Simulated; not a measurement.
# C4H15GeNSi: one molecule under many settings, part 2 of 2

Gaussian basis; the settings change from run to run. The steps go on from the part before.

## (9) B3LYP/aug-pcseg-2

This run has D4 dispersion.

Contents of in.yaml:

```yaml
crystal:
  periodic: [false, false, false]
  atoms:
    - {symbol: C, position_ang: [2.039852, -0.483508, -0.501627]}
    - {symbol: N, position_ang: [0.818706, -0.572918, 0.286906]}
    - {symbol: Ge, position_ang: [0.728633, -2.060248, 1.358285]}
    - {symbol: Si, position_ang: [-0.489407, 0.485313, -0.134775]}
    - {symbol: C, position_ang: [-0.971199, 0.250815, -1.932300]}
    - {symbol: C, position_ang: [-1.967649, 0.127131, 0.952387]}
    - {symbol: C, position_ang: [0.040092, 2.266666, 0.109754]}
    - {symbol: H, position_ang: [2.141519, 0.508464, -0.952859]}
    - {symbol: H, position_ang: [2.078142, -1.215775, -1.319899]}
    - {symbol: H, position_ang: [2.929384, -0.636796, 0.120384]}
    - {symbol: H, position_ang: [0.539635, -3.344931, 0.518013]}
    - {symbol: H, position_ang: [-0.430039, -1.920371, 2.352214]}
    - {symbol: H, position_ang: [2.076756, -2.165450, 2.099271]}
    - {symbol: H, position_ang: [-0.124125, 0.431872, -2.599927]}
    - {symbol: H, position_ang: [-1.324838, -0.767888, -2.113345]}
    - {symbol: H, position_ang: [-1.769470, 0.940912, -2.220374]}
    - {symbol: H, position_ang: [-1.741589, 0.266136, 2.012081]}
    - {symbol: H, position_ang: [-2.349063, -0.887925, 0.816974]}
    - {symbol: H, position_ang: [-2.774434, 0.818327, 0.691156]}
    - {symbol: H, position_ang: [0.908709, 2.526310, -0.500966]}
    - {symbol: H, position_ang: [0.298765, 2.454071, 1.154979]}
    - {symbol: H, position_ang: [-0.767980, 2.949793, -0.167734]}
basis:
  gaussian: {orbitals: aug-pcseg-2}
hamiltonian: {xc: {name: B3LYP}, dispersion: d4}
output: {forces: true}
```

On the command line:

```console
$ dft run in.yaml --threads 5 --pin off --events-out ev --progress --plain --max-ram 66560MiB --backend cuda --devices 0, --max-vram 37GiB
```

The log of the run, cut to the lines that bear on the results:

```text
Functional definition: B3LYP
  name "B3LYP"
  cite "Stephens, Devlin, Chabalowski & Frisch, J. Phys. Chem. 98, 11623 (1994) doi:10.1021/j100096a001"
  cite "Becke, Phys. Rev. A 38, 3098 (1988) doi:10.1103/PhysRevA.38.3098"
  cite "Lee, Yang & Parr, Phys. Rev. B 37, 785 (1988) doi:10.1103/PhysRevB.37.785"
  cite "Vosko, Wilk & Nusair, Can. J. Phys. 58, 1200 (1980) doi:10.1139/p80-159"
[...]
2728 factors; their error is unknown
[...]
mean field -70286.59455283 eV, -2582.9847078515 hartree, gradient 2.9e-5 eV, S^2 0.000000; 0 other end points of the search recorded, 0 dependent functions left out
[...]
reference -70286.59500810 eV, -2582.9847245825 hartree; 46, 46 occupied and 638, 638 virtual orbitals, 2728 factors
Total energy: -70287.55929344 eV, -2583.0201614151 hartree
Atom 0 at     2.039852    -0.483508    -0.501627 Å, force     0.305411     0.057154    -0.175116 eV/Å
[...]
Atom 12 at     2.076756    -2.165450     2.099271 Å, force    -0.012949    -0.005790    -0.007366 eV/Å
Atom 13 at    -0.124125     0.431872    -2.599927 Å, force    -0.058412    -0.014469     0.028278 eV/Å
Atom 14 at    -1.324838    -0.767888    -2.113345 Å, force     0.016509     0.058808    -0.003707 eV/Å
Atom 15 at    -1.769470     0.940912    -2.220374 Å, force     0.042188    -0.044093     0.002460 eV/Å
Atom 16 at    -1.741589     0.266136     2.012081 Å, force    -0.028490    -0.014874    -0.064875 eV/Å
Atom 17 at    -2.349063    -0.887925     0.816974 Å, force     0.015993     0.066578     0.021085 eV/Å
Atom 18 at    -2.774434     0.818327     0.691156 Å, force     0.035155    -0.045084     0.026199 eV/Å
Atom 19 at     0.908709     2.526310    -0.500966 Å, force    -0.050333    -0.005884     0.043270 eV/Å
Atom 20 at     0.298765     2.454071     1.154979 Å, force    -0.012151     0.003834    -0.059726 eV/Å
Atom 21 at    -0.767980     2.949793    -0.167734 Å, force     0.052120    -0.023824     0.020902 eV/Å
Dipole moment:     0.007162     0.044409    -0.051627 e Å
```

It took 11 s on 1 × H100 (card shared with other runs) with 5 threads of AMD EPYC 7R13, shared host; peak host memory 1.4 GiB.

Largest force 0.357 eV/Å, dipole 0.33 D.

## (10) PBEsol/6-31G*

Options: unrestricted orbitals, high accuracy.

Changes to in.yaml since step 9:

```diff
@@ -26,4 +26,6 @@
 basis:
-  gaussian: {orbitals: aug-pcseg-2}
-hamiltonian: {xc: {name: B3LYP}, dispersion: d4}
+  gaussian: {orbitals: "6-31G*"}
+magnetization: {spin_polarized: true, initial_magnetization: 0}
+hamiltonian: {xc: {name: PBEsol}}
+accuracy: high
 output: {forces: true}
```

On the command line:

```console
$ dft run in.yaml --threads 5 --pin off --events-out ev --progress --plain --max-ram 66560MiB --backend cpu
```

The log of the run, cut to the lines that bear on the results:

```text
Functional definition: PBEsol
  name "PBEsol"
  cite "Perdew et al., Phys. Rev. Lett. 100, 136406 (2008) doi:10.1103/PhysRevLett.100.136406"
  cite "Perdew, Burke & Ernzerhof, Phys. Rev. Lett. 77, 3865 (1996) doi:10.1103/PhysRevLett.77.3865"
  parent pbesol
[...]
3823 factors; integrals over basis functions are off by at most 1.9e-8 eV
[...]
mean field -70169.94923040 eV, -2578.6980713173 hartree, gradient 5.7e-8 eV, S^2 0.000000; 0 other end points of the search recorded, 0 dependent functions left out
[...]
reference -70169.94923494 eV, -2578.6980714841 hartree; 46, 46 occupied and 113, 113 virtual orbitals, 3823 factors
Total energy: -70169.94923494 eV, -2578.6980714841 hartree
Atom 0 at     2.039852    -0.483508    -0.501627 Å, force    -0.234232    -0.119051     0.156045 eV/Å
Atom 1 at     0.818706    -0.572918     0.286906 Å, force     0.279674    -0.101075     0.156016 eV/Å
[...]
Atom 12 at     2.076756    -2.165450     2.099271 Å, force     0.190330    -0.022026     0.099729 eV/Å
Atom 13 at    -0.124125     0.431872    -2.599927 Å, force     0.329358     0.065036    -0.273551 eV/Å
Atom 14 at    -1.324838    -0.767888    -2.113345 Å, force    -0.137960    -0.395424    -0.073317 eV/Å
Atom 15 at    -1.769470     0.940912    -2.220374 Å, force    -0.314100     0.273234    -0.127700 eV/Å
Atom 16 at    -1.741589     0.266136     2.012081 Å, force     0.084114     0.055576     0.426693 eV/Å
Atom 17 at    -2.349063    -0.887925     0.816974 Å, force    -0.156994    -0.404619    -0.049882 eV/Å
Atom 18 at    -2.774434     0.818327     0.691156 Å, force    -0.322919     0.266990    -0.090617 eV/Å
Atom 19 at     0.908709     2.526310    -0.500966 Å, force     0.353926     0.119727    -0.238845 eV/Å
Atom 20 at     0.298765     2.454071     1.154979 Å, force     0.101964     0.077176     0.405061 eV/Å
Atom 21 at    -0.767980     2.949793    -0.167734 Å, force    -0.311838     0.273283    -0.115236 eV/Å
Dipole moment:    -0.005793     0.066246    -0.076426 e Å
```

It took 18 s on 5 threads of AMD EPYC 7R13, shared host.

Largest force 0.478 eV/Å, dipole 0.49 D, ⟨S²⟩ 0.000.

## (11) The runs in one table

```
                level  charge  multiplicity              geometry  functions  energy (eV)   time
  PBE-QIDH/def2-TZVPD       0             1                shaken        417   -70241.110   28 s
    B3LYP5/cc-pVTZ-DK       1             2               relaxed        437   -70880.103   11 s
CAM-B3LYP/aug-pcseg-2       1             2               relaxed        684   -70276.827   15 s
     HSE06/def2-mTZVP       0             1               relaxed        198   -70263.533   15 s
          PBE0/6-31G*       0             1               relaxed        159   -70254.744  4.4 s
      wB97X/def2-SVPD       0             1  shaken, point charge        282   -70266.275  5.5 s
      wB97X-V/pcseg-2       0             3               relaxed        437   -70270.358   19 s
    B3LYP/aug-pcseg-2       0             1               relaxed        684   -70287.559   11 s
        PBEsol/6-31G*       0             1               relaxed        159   -70169.949   18 s
```

## (12) What came out

The summary covers parts 1 to 2.

| quantity | value |
| --- | --- |
| runs | 9 |
| quickest | PBE0/6-31G*, 4.4 s |
| slowest | PBE-QIDH/def2-TZVPD, 28 s |
| spread of total energies, same state and geometry | 117.6 eV |
| dipole, same state and geometry | 0.33 to 0.49 D |

What this shows: Run time spans a factor of 6, from PBE0/6-31G* to PBE-QIDH/def2-TZVPD. The jobs differ in tasks and options as well as level. Total energies at one charge and spin differ by 118 eV between levels, so only differences within one level mean anything. At the PBE0-D4/def2-TZVP geometry and in the same state, the sound runs without point charges leave forces up to 0.48 eV/Å (PBEsol/6-31G*), against 15.4 eV/Å where the atoms were moved. At that geometry and state the dipole changes by 48 % between the lowest and highest value.
